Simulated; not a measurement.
# K2ThMo3O12: field gradients as cell or settings change, part 4 of 4

Aim: follow the field gradients at the nuclei of K2ThMo3O12 through further changes. The cell is a refined structure from the COD. Its positions were relaxed in an earlier run. Planned: a check of shift with algorithm with ecutwfc; a check of method with width; x stretched by -3 %; a check of symmetry.

DFT, PBE, plane-wave PAW, default files, scalar-relativistic, as far as a step names no other.

## Step 5: Trying other settings (crystal.symmetry = detect: false)

input.yaml reads:

```yaml
crystal:
  lattice:
    - [8.8245, -6.0715, 0.0]
    - [8.8245, 6.0715, 0.0]
    - [-1.4578505903, 0.0, 5.167077036]
  atoms:
    - { symbol: K, position: [0.7894477936, 0.5451293987, 0.4228644323] }
    - { symbol: K, position: [0.4548706013, 0.2105522064, 0.0771355677] }
    - { symbol: K, position: [0.2105522064, 0.4548706013, 0.5771355677] }
    - { symbol: K, position: [0.5451293987, 0.7894477936, 0.9228644323] }
    - { symbol: Th, position: [0.1283779527, 0.8716220473, 0.75] }
    - { symbol: Th, position: [0.8716220473, 0.1283779527, 0.25] }
    - { symbol: Mo, position: [0.3573240343, 0.6426759657, 0.25] }
    - { symbol: Mo, position: [0.6426759657, 0.3573240343, 0.75] }
    - { symbol: Mo, position: [0.9541028511, 0.7319014771, 0.1017025079] }
    - { symbol: Mo, position: [0.2680985229, 0.0458971489, 0.3982974921] }
    - { symbol: Mo, position: [0.0458971489, 0.2680985229, 0.8982974921] }
    - { symbol: Mo, position: [0.7319014771, 0.9541028511, 0.6017025079] }
    - { symbol: O, position: [0.9654656726, 0.8860028246, 0.3485362612] }
    - { symbol: O, position: [0.1139971754, 0.0345343274, 0.1514637388] }
    - { symbol: O, position: [0.0345343274, 0.1139971754, 0.6514637388] }
    - { symbol: O, position: [0.8860028246, 0.9654656726, 0.8485362612] }
    - { symbol: O, position: [0.365587704, 0.4857568791, 0.064555458] }
    - { symbol: O, position: [0.5142431209, 0.634412296, 0.435444542] }
    - { symbol: O, position: [0.634412296, 0.5142431209, 0.935444542] }
    - { symbol: O, position: [0.4857568791, 0.365587704, 0.564555458] }
    - { symbol: O, position: [0.8028471805, 0.7464465379, 0.8884038624] }
    - { symbol: O, position: [0.2535534621, 0.1971528195, 0.6115961376] }
    - { symbol: O, position: [0.1971528195, 0.2535534621, 0.1115961376] }
    - { symbol: O, position: [0.7464465379, 0.8028471805, 0.3884038624] }
    - { symbol: O, position: [0.9933399782, 0.5924610371, 0.2500702515] }
    - { symbol: O, position: [0.4075389629, 0.0066600218, 0.2499297485] }
    - { symbol: O, position: [0.0066600218, 0.4075389629, 0.7499297485] }
    - { symbol: O, position: [0.5924610371, 0.9933399782, 0.7500702515] }
    - { symbol: O, position: [0.2304080401, 0.6846747529, 0.460776627] }
    - { symbol: O, position: [0.3153252471, 0.7695919599, 0.039223373] }
    - { symbol: O, position: [0.7695919599, 0.3153252471, 0.539223373] }
    - { symbol: O, position: [0.6846747529, 0.2304080401, 0.960776627] }
    - { symbol: O, position: [0.9209751072, 0.2975495329, 0.1013028427] }
    - { symbol: O, position: [0.7024504671, 0.0790248928, 0.3986971573] }
    - { symbol: O, position: [0.0790248928, 0.7024504671, 0.8986971573] }
    - { symbol: O, position: [0.2975495329, 0.9209751072, 0.6013028427] }
  symmetry: { detect: false }
kpoints:
  mp_grid: { grid: [2, 2, 4] }
scf:
  occupations: { method: fermi_dirac, width: 0.02 }
hamiltonian:
  xc: pbe
  pseudopotentials: { kind: paw }
output:
  forces: true
  stress: true
  populations: true
  efg:
    quadrupole_moments_barn: { K: 0.0603, Mo: -0.022, O: -0.02558 }
    contact_densities: true
```

Run with:

```bash
dft run input.yaml --threads 1 --pin off --max-ram 3072MiB --backend cpu --events-out ev --progress --plain --runs-dir out
```

Log:

```text
Warning: RAYON_NUM_THREADS=1 ignored (pool sized by the plan → 1); use --threads N
Th: projections on atomic orbitals take those of the free atom [Xe 4f14 5d10] 5f0 6s2 6p6 6d2 7s2, of charge +0.00 (hamiltonian.pseudopotentials.projection_atoms); the dataset's partial waves leave at most 9.8e-5 of an orbital's norm unspanned inside its sphere
Mo, Th: output.efg is read without spin–orbit coupling, which moves field gradients at and beside such atoms by some per cent and up to a factor of two; PAW files take it under magnetization.noncollinear and magnetization.spin_orbit
Engine: dft, x86_64-unknown-linux-gnu
Pseudopotentials: kind: paw
Pseudopotential: K, paw, valence charge 9, recommended cutoff 420 eV (normal), K.paw
Pseudopotential: Th, paw, valence charge 12, recommended cutoff 420 eV (normal), Th.paw
Pseudopotential: Mo, paw, valence charge 14, recommended cutoff 420 eV (normal), Mo.paw
Pseudopotential: O, paw, valence charge 6, recommended cutoff 420 eV (normal), O.paw
Functional definition: PBE
  parameter kappa = 0.804
  parameter beta = 0.06672455060314922
  exchange = pbe_x(kappa = kappa, mu = beta*pi^2/3)
  correlation = pbe_c(beta = beta)
Crystal: 36 atoms, lattice volume = 553.683 Å³
Basis set: ecut = 420 eV, 10805 PW (Γ), exchange–correlation on 144×144×72 points (8 copies of the dense FFT grid, shifted against one another)
Bands: 180, of which v1, the nominal top of the filled ones, is band 144 counted from 1 (143 counted from 0)
Symmetry: 1 space group operations
k-points: 12 of 16 (time reversal used)
Non-local potential: K, projectors of the file, l = 0: 3, l = 1: 2, l = 2: 2
Non-local potential: Th, projectors of the file, l = 0: 3, l = 1: 2, l = 2: 2, l = 3: 3
Non-local potential: Mo, projectors of the file, l = 0: 3, l = 1: 2, l = 2: 2, l = 3: 1
Non-local potential: O, projectors of the file, l = 0: 2, l = 1: 2, l = 2: 1
PAW form: soft (Blöchl's): semilocal exchange-correlation on the pseudo side does not see the compensation charge
PAW one-centre angular grid: K, 110 points (default); XC on 64 Gauss nodes
PAW one-centre angular grid: Th, 590 points (default); XC on 64 Gauss nodes
PAW one-centre angular grid: Mo, 590 points (default); XC on 64 Gauss nodes
PAW one-centre angular grid: O, 110 points (default); XC on 64 Gauss nodes
Initial density: superposition of atomic densities (neutral atoms: chi_scale 0, normalization atom), corrected by the library's trained network
Initial wavefunctions: pseudopotential atomic-orbital guess
Functional: x = pbe(κ = 0.804, μ = 0.2195149727645171), c = pbe(β = 0.06672455060314922)
SCF iter   1: F=—  HF=-76000.034763 eV  |F-HF|=—  |Δ(HF+E_count)|=         —  Δρ=3.05e-3  dr2=5.56e-2  ethr=1.77e-3  ⟨swp⟩=6.4  Hψ=8013  notcnv=0  defer=128
preconditioner: auto → Resta (q_TF=auto, 2.447 Å⁻¹)  ε∞=5.2  [insulator: Δε(μ)=3.601 eV  Ē_g=11.655 eV  σ=0.020 eV  W_gap=1.00  n_scr=134 (ndim 8)  ℏωp=23.8 eV  f_vac=0.100  D(μ)=0.00/eV (n_scr^D=0)  ε∞_Penn≈5.2]
SCF iter   2: F=—  HF=-76000.035651 eV  |F-HF|=—  |Δ(HF+E_count)|=   8.88e-4  Δρ=1.77e-3  dr2=1.28e-2  ethr=1.93e-5  ⟨swp⟩=2.0  Hψ=3933  notcnv=0  defer=351
SCF iter   3: F=—  HF=-76000.036820 eV  |F-HF|=—  |Δ(HF+E_count)|=   1.17e-3  Δρ=8.46e-4  dr2=5.19e-3  ethr=4.46e-6  ⟨swp⟩=2.3  Hψ=3143  notcnv=0  defer=351
SCF iter   4: F=—  HF=-76000.037181 eV  |F-HF|=—  |Δ(HF+E_count)|=   3.61e-4  Δρ=2.67e-4  dr2=6.09e-4  ethr=1.80e-6  ⟨swp⟩=2.0  Hψ=2741  notcnv=0  defer=351
SCF iter   5: F=—  HF=-76000.037158 eV  |F-HF|=—  |Δ(HF+E_count)|=   2.26e-5  Δρ=2.05e-4  dr2=2.78e-4  ethr=2.11e-7  ⟨swp⟩=2.0  Hψ=3019  notcnv=0  defer=351
SCF iter   6: F=—  HF=-76000.037117 eV  |F-HF|=—  |Δ(HF+E_count)|=   4.15e-5  Δρ=5.80e-5  dr2=2.79e-5  ethr=9.66e-8  ⟨swp⟩=2.0  Hψ=2991  notcnv=0  defer=351
SCF iter   7: F=—  HF=-76000.038114 eV  |F-HF|=—  |Δ(HF+E_count)|=   9.97e-4  Δρ=5.18e-5  dr2=1.61e-5  ethr=9.69e-9  ⟨swp⟩=2.0  Hψ=3528  notcnv=0  defer=351
SCF iter   8: F=—  HF=-76000.038112 eV  |F-HF|=—  |Δ(HF+E_count)|=   1.23e-6  Δρ=1.35e-5  dr2=1.05e-6  ethr=5.59e-9  ⟨swp⟩=2.1  Hψ=2814  notcnv=0  defer=351
SCF iter   9: F=—  HF=-76000.038113 eV  |F-HF|=—  |Δ(HF+E_count)|=   9.12e-7  Δρ=1.07e-5  dr2=7.00e-7  ethr=3.66e-10  ⟨swp⟩=2.0  Hψ=3061  notcnv=0  defer=351
SCF iter  10: F=-76000.038113 eV  HF=-76000.038113 eV  |F-HF|=3.65e-8  |Δ(HF+E_count)|=   9.47e-9  Δρ=3.71e-6  dr2=8.24e-8  ethr=3.47e-11  ⟨swp⟩=8.8  Hψ=9699  notcnv=0
SCF 1 converged in 10 iterations: F = -76000.038113 eV  dr2 = 8.24e-8
SCF converged after 10 iterations
Free energy (F): -76000.038113 eV
Harris-Foulkes:  -76000.038113 eV  (|F-HF|=3.65e-8)
Internal energy: -76000.038113 eV  (E = F + TS)
E sigma→0 (E₀):  -76000.038113 eV
Fermi energy:    7.293838 eV
--- Per-component energies (eV) ---
[... 14 lines left out ...]
--- Forces (eV/Å), atoms counted from 1 ---
  atom   1  K      0.00106927    -0.00000371    -0.00036023
  atom   2  K     -0.00106932    -0.00000393     0.00035991
  atom   3  K     -0.00106941     0.00000390     0.00036026
  atom   4  K      0.00106922     0.00000367    -0.00036015
  atom   5  Th    -0.00000032    -0.00636763     0.00000022
  atom   6  Th    -0.00000001     0.00636750     0.00000008
  atom   7  Mo     0.00000006     0.00033851     0.00000002
  atom   8  Mo     0.00000003    -0.00033874     0.00000005
  atom   9  Mo    -0.00409996     0.00917408    -0.00569136
  atom  10  Mo     0.00409981     0.00917403     0.00569142
  atom  11  Mo     0.00409979    -0.00917413     0.00569144
  atom  12  Mo    -0.00409988    -0.00917392    -0.00569142
  atom  13  O      0.00353761    -0.00215380     0.00119292
  atom  14  O     -0.00353764    -0.00215397    -0.00119289
  atom  15  O     -0.00353766     0.00215383    -0.00119288
  atom  16  O      0.00353756     0.00215386     0.00119287
  atom  17  O     -0.00144699    -0.00305244     0.00061840
  atom  18  O      0.00144704    -0.00305258    -0.00061823
  atom  19  O      0.00144712     0.00305257    -0.00061826
  atom  20  O     -0.00144691     0.00305250     0.00061834
  atom  21  O      0.00648721     0.00048026    -0.00154151
  atom  22  O     -0.00648704     0.00048041     0.00154172
  atom  23  O     -0.00648721    -0.00048019     0.00154147
  atom  24  O      0.00648720    -0.00048045    -0.00154167
  atom  25  O     -0.00092781    -0.00242259     0.00092610
  atom  26  O      0.00092764    -0.00242254    -0.00092613
  atom  27  O      0.00092777     0.00242258    -0.00092610
  atom  28  O     -0.00092787     0.00242262     0.00092621
  atom  29  O     -0.00342160    -0.00034885     0.00304902
  atom  30  O      0.00342158    -0.00034876    -0.00304917
  atom  31  O      0.00342154     0.00034885    -0.00304909
  atom  32  O     -0.00342158     0.00034884     0.00304897
  atom  33  O     -0.00098317     0.00140803    -0.00150734
  atom  34  O      0.00098317     0.00140790     0.00150730
  atom  35  O      0.00098340    -0.00140808     0.00150717
  atom  36  O     -0.00098296    -0.00140795    -0.00150759
  max |Σ_I F_I| component: 3.31e-7 eV/Å
--- Stress (GPa, compression-positive) ---
        2.305802      -0.000000      -0.064147
       -0.000000       2.211570       0.000000
       -0.064146       0.000000       2.245655
  P = ⅓ Tr σ = 2.2543 GPa (22.543 kbar)
--- PAW observables at the nuclei: V_zz in 10²¹ V/m², potentials from the cell's mean, atoms counted from 1 ---
  atom   1  K  V_zz =    +1.201681   η = 0.6869   by run symmetry: not_imposed   C_q = +1.7521 MHz
            electrostatic potential = -2068.543958 V   contact ρ = 34766.626663 e/Å³
  atom   2  K  V_zz =    +1.201681   η = 0.6869   by run symmetry: not_imposed   C_q = +1.7521 MHz
            electrostatic potential = -2068.543957 V   contact ρ = 34766.626663 e/Å³
  atom   3  K  V_zz =    +1.201681   η = 0.6869   by run symmetry: not_imposed   C_q = +1.7521 MHz
            electrostatic potential = -2068.543958 V   contact ρ = 34766.626663 e/Å³
  atom   4  K  V_zz =    +1.201681   η = 0.6869   by run symmetry: not_imposed   C_q = +1.7521 MHz
            electrostatic potential = -2068.543957 V   contact ρ = 34766.626663 e/Å³
  atom   5  Th V_zz =   -16.724901   η = 0.9432   by run symmetry: not_imposed
            electrostatic potential = -20410.649891 V   contact ρ = 31074690.585286 e/Å³
  atom   6  Th V_zz =   -16.724900   η = 0.9432   by run symmetry: not_imposed
            electrostatic potential = -20410.649891 V   contact ρ = 31074690.585361 e/Å³
  atom   7  Mo V_zz =    +2.333520   η = 0.9324   by run symmetry: not_imposed   C_q = -1.2413 MHz
            electrostatic potential = -6346.815593 V   contact ρ = 595300.055456 e/Å³
  atom   8  Mo V_zz =    +2.333519   η = 0.9324   by run symmetry: not_imposed   C_q = -1.2413 MHz
            electrostatic potential = -6346.815596 V   contact ρ = 595300.055462 e/Å³
  atom   9  Mo V_zz =    +6.243007   η = 0.7233   by run symmetry: not_imposed   C_q = -3.3210 MHz
            electrostatic potential = -6346.473551 V   contact ρ = 595298.331748 e/Å³
  atom  10  Mo V_zz =    +6.243008   η = 0.7233   by run symmetry: not_imposed   C_q = -3.3210 MHz
            electrostatic potential = -6346.473553 V   contact ρ = 595298.331752 e/Å³
  atom  11  Mo V_zz =    +6.243007   η = 0.7233   by run symmetry: not_imposed   C_q = -3.3210 MHz
            electrostatic potential = -6346.473556 V   contact ρ = 595298.331750 e/Å³
  atom  12  Mo V_zz =    +6.243008   η = 0.7233   by run symmetry: not_imposed   C_q = -3.3210 MHz
            electrostatic potential = -6346.473549 V   contact ρ = 595298.331752 e/Å³
  atom  13  O  V_zz =    +3.604327   η = 0.2418   by run symmetry: not_imposed   C_q = -2.2294 MHz
            electrostatic potential = -622.285897 V   contact ρ = 2157.799603 e/Å³
  atom  14  O  V_zz =    +3.604327   η = 0.2418   by run symmetry: not_imposed   C_q = -2.2294 MHz
            electrostatic potential = -622.285897 V   contact ρ = 2157.799603 e/Å³
  atom  15  O  V_zz =    +3.604327   η = 0.2418   by run symmetry: not_imposed   C_q = -2.2294 MHz
            electrostatic potential = -622.285896 V   contact ρ = 2157.799603 e/Å³
  atom  16  O  V_zz =    +3.604327   η = 0.2418   by run symmetry: not_imposed   C_q = -2.2294 MHz
            electrostatic potential = -622.285896 V   contact ρ = 2157.799603 e/Å³
  atom  17  O  V_zz =    -2.116098   η = 0.1869   by run symmetry: not_imposed   C_q = +1.3089 MHz
            electrostatic potential = -622.882244 V   contact ρ = 2160.208241 e/Å³
  atom  18  O  V_zz =    -2.116098   η = 0.1869   by run symmetry: not_imposed   C_q = +1.3089 MHz
            electrostatic potential = -622.882248 V   contact ρ = 2160.208241 e/Å³
  atom  19  O  V_zz =    -2.116098   η = 0.1869   by run symmetry: not_imposed   C_q = +1.3089 MHz
            electrostatic potential = -622.882246 V   contact ρ = 2160.208241 e/Å³
  atom  20  O  V_zz =    -2.116098   η = 0.1869   by run symmetry: not_imposed   C_q = +1.3089 MHz
            electrostatic potential = -622.882244 V   contact ρ = 2160.208241 e/Å³
  atom  21  O  V_zz =    -2.350855   η = 0.3761   by run symmetry: not_imposed   C_q = +1.4541 MHz
            electrostatic potential = -622.685668 V   contact ρ = 2160.199016 e/Å³
  atom  22  O  V_zz =    -2.350855   η = 0.3761   by run symmetry: not_imposed   C_q = +1.4541 MHz
            electrostatic potential = -622.685675 V   contact ρ = 2160.199017 e/Å³
  atom  23  O  V_zz =    -2.350855   η = 0.3761   by run symmetry: not_imposed   C_q = +1.4541 MHz
            electrostatic potential = -622.685668 V   contact ρ = 2160.199017 e/Å³
  atom  24  O  V_zz =    -2.350854   η = 0.3761   by run symmetry: not_imposed   C_q = +1.4541 MHz
            electrostatic potential = -622.685672 V   contact ρ = 2160.199017 e/Å³
  atom  25  O  V_zz =    -2.238487   η = 0.2493   by run symmetry: not_imposed   C_q = +1.3846 MHz
            electrostatic potential = -622.626374 V   contact ρ = 2160.482603 e/Å³
  atom  26  O  V_zz =    -2.238486   η = 0.2493   by run symmetry: not_imposed   C_q = +1.3846 MHz
            electrostatic potential = -622.626374 V   contact ρ = 2160.482604 e/Å³
  atom  27  O  V_zz =    -2.238487   η = 0.2493   by run symmetry: not_imposed   C_q = +1.3846 MHz
            electrostatic potential = -622.626372 V   contact ρ = 2160.482603 e/Å³
  atom  28  O  V_zz =    -2.238487   η = 0.2493   by run symmetry: not_imposed   C_q = +1.3846 MHz
            electrostatic potential = -622.626376 V   contact ρ = 2160.482604 e/Å³
  atom  29  O  V_zz =    +3.408748   η = 0.6574   by run symmetry: not_imposed   C_q = -2.1084 MHz
            electrostatic potential = -622.673608 V   contact ρ = 2158.308114 e/Å³
  atom  30  O  V_zz =    +3.408748   η = 0.6574   by run symmetry: not_imposed   C_q = -2.1084 MHz
            electrostatic potential = -622.673609 V   contact ρ = 2158.308115 e/Å³
  atom  31  O  V_zz =    +3.408748   η = 0.6574   by run symmetry: not_imposed   C_q = -2.1084 MHz
            electrostatic potential = -622.673606 V   contact ρ = 2158.308114 e/Å³
  atom  32  O  V_zz =    +3.408748   η = 0.6574   by run symmetry: not_imposed   C_q = -2.1084 MHz
            electrostatic potential = -622.673605 V   contact ρ = 2158.308114 e/Å³
  atom  33  O  V_zz =    +2.993762   η = 0.9403   by run symmetry: not_imposed   C_q = -1.8517 MHz
            electrostatic potential = -622.470420 V   contact ρ = 2158.731063 e/Å³
  atom  34  O  V_zz =    +2.993761   η = 0.9403   by run symmetry: not_imposed   C_q = -1.8517 MHz
            electrostatic potential = -622.470420 V   contact ρ = 2158.731064 e/Å³
  atom  35  O  V_zz =    +2.993762   η = 0.9403   by run symmetry: not_imposed   C_q = -1.8517 MHz
            electrostatic potential = -622.470424 V   contact ρ = 2158.731064 e/Å³
  atom  36  O  V_zz =    +2.993761   η = 0.9403   by run symmetry: not_imposed   C_q = -1.8517 MHz
            electrostatic potential = -622.470416 V   contact ρ = 2158.731063 e/Å³
--- Band table (eV; the first three rows and the last of 12) ---
[... 4 lines left out ...]
--- Löwdin populations: 36 sites ---
  site symbol       q [e]
     0      K      8.2046
     1      K      8.2046
     2      K      8.2046
     3      K      8.2046
     4     Th     10.8228
     5     Th     10.8228
     6     Mo     12.3711
     7     Mo     12.3711
     8     Mo     12.3878
     9     Mo     12.3878
    10     Mo     12.3878
    11     Mo     12.3878
    12      O      6.6138
    13      O      6.6138
    14      O      6.6138
    15      O      6.6138
    16      O      6.5738
    17      O      6.5738
    18      O      6.5738
    19      O      6.5738
    20      O      6.5735
    21      O      6.5735
    22      O      6.5735
    23      O      6.5735
    24      O      6.5318
    25      O      6.5318
    26      O      6.5318
    27      O      6.5318
    28      O      6.5972
    29      O      6.5972
    30      O      6.5972
    31      O      6.5972
    32      O      6.5692
    33      O      6.5692
    34      O      6.5692
    35      O      6.5692
  spilling = 0.004880 (of n_electrons = 288.000000)
```

Run time: 88 s. Hardware: 1 thread of an x86-64 CPU, shared host; peak memory 1.4 GiB.

The run ends with gap on the mesh 3.57 eV, largest force 0.012 eV/Å, pressure 2.3 GPa.

Against step 1 (V_zz in 10²¹ V/m²):

```csv
site,atoms,"V_zz, PBE relaxed","V_zz, new settings","η, PBE relaxed","η, new settings"
K,"1, 2, 3, …",1.20,1.20,0.69,0.69
Th,"5, 6",-16.72,-16.72,0.94,0.94
Mo7,"7, 8",2.33,2.33,0.93,0.93
Mo9,"9, 10, 11, …",6.24,6.24,0.72,0.72
O13,"13, 14, 15, …",3.60,3.60,0.24,0.24
O17,"17, 18, 19, …",-2.12,-2.12,0.19,0.19
O21,"21, 22, 23, …",-2.35,-2.35,0.38,0.38
O25,"25, 26, 27, …",-2.24,-2.24,0.25,0.25
O29,"29, 30, 31, …",3.41,3.41,0.66,0.66
O33,"33, 34, 35, …",2.99,2.99,0.94,0.94
```

The sizes of the gradients above 0.15 moved by less than 0.1 % at any site. The free energy stayed within 0.1 meV/atom.

## Step 6: Spectra that follow from step 4

These are for the changed cell of step 4 (x stretched by -3 %, ions not relaxed; gap on the mesh 3.73 eV, largest force 1.066 eV/Å, pressure 7.4 GPa).

¹⁷O (I = 5/2, Q = -25.58 mb) at 7.05 T, Larmor frequency 40.7 MHz. Second-order quadrupolar shifts of the central transition; chemical shifts are not computed, so all sites share one zero.

```csv
site,count,C_Q (MHz),η,ν_Q (MHz),δ_QIS (ppm)
O13,4,-2.08,0.22,0.313,-16.0
O17,4,1.25,0.13,0.188,-5.7
O21,4,1.50,0.40,0.225,-8.6
O25,4,1.31,0.29,0.196,-6.4
O29,4,-2.04,0.70,0.306,-17.4
O33,4,1.73,0.85,0.260,-13.4
```

¹⁷O central transition, static powder:

(kHz, intensity): (-3.7, 0), (-3.5, 1), (-3.2, 4), (-3.0, 4), (-2.7, 7), (-2.5, 16), (-2.2, 18), (-2.0, 20), (-1.7, 25), (-1.5, 31), (-1.2, 36), (-1.0, 57), (-0.7, 100), (-0.5, 97), (-0.2, 85), (0.0, 79), (0.3, 90), (0.5, 66), (0.8, 27), (1.0, 22), (1.3, 14), (1.5, 5), (1.8, 1), (2.0, 0)

## Step 7: Results

The summary covers parts 1 to 4.

| quantity | value |
| --- | --- |
| state (step 1) | gap on the mesh 3.57 eV, largest force 0.012 eV/Å, pressure 2.3 GPa |
| V_zz by site, step 1 (10²¹ V/m²) | Th -16.72, Mo9 6.24, O13 3.60, K 1.20 (the largest of each element) |
| largest C_Q in size, step 1 | 3.32 MHz, ⁹⁵Mo at Mo9 |
| step 2 (kpoints.mp_grid.shift = [0.5, 0.5, 0.5], scf.algorithm = direct_min, basis.ecutwfc = 36.7 Ry) against step 1 | 0.1 % in the median, 0.4 % at the site that moves most (small gradients counted from 0.15; O13, 3.604 to 3.617) |
| step 3 (scf.occupations.method = cold, scf.occupations.width = 0.001) against step 1 | less than 0.1 % at any site |
| step 4 (x stretched by -3 %) against step 1 | 6 % in the median, 36 % at the site that moves most (small gradients counted from 0.15; Mo7, 2.33 to 1.49), with a change of sign at Th, O33 |
| step 5 (crystal.symmetry = detect: false) against step 1 | less than 0.1 % at any site |

**Reading.** Site Th (8 O at 2.33–2.56 Å) carries the largest gradient. Against step 1, step 4 (x stretched by -3 %) moves the gradients by up to 36 % in size at the worst site (6 % in the median). For step 4: at 7.05 T the ¹⁷O line of the largest coupling listed spans about 1.5 kHz under magic-angle spinning and 4 kHz static, from the quadrupolar part alone (no shift anisotropy). Spin–orbit coupling is left out, which shifts gradients on Th by tens of per cent. The gap, too, lacks spin–orbit coupling.

These are semilocal Kohn-Sham gaps, which aren't the measured quantity. Such gaps usually fall short of the measured ones.
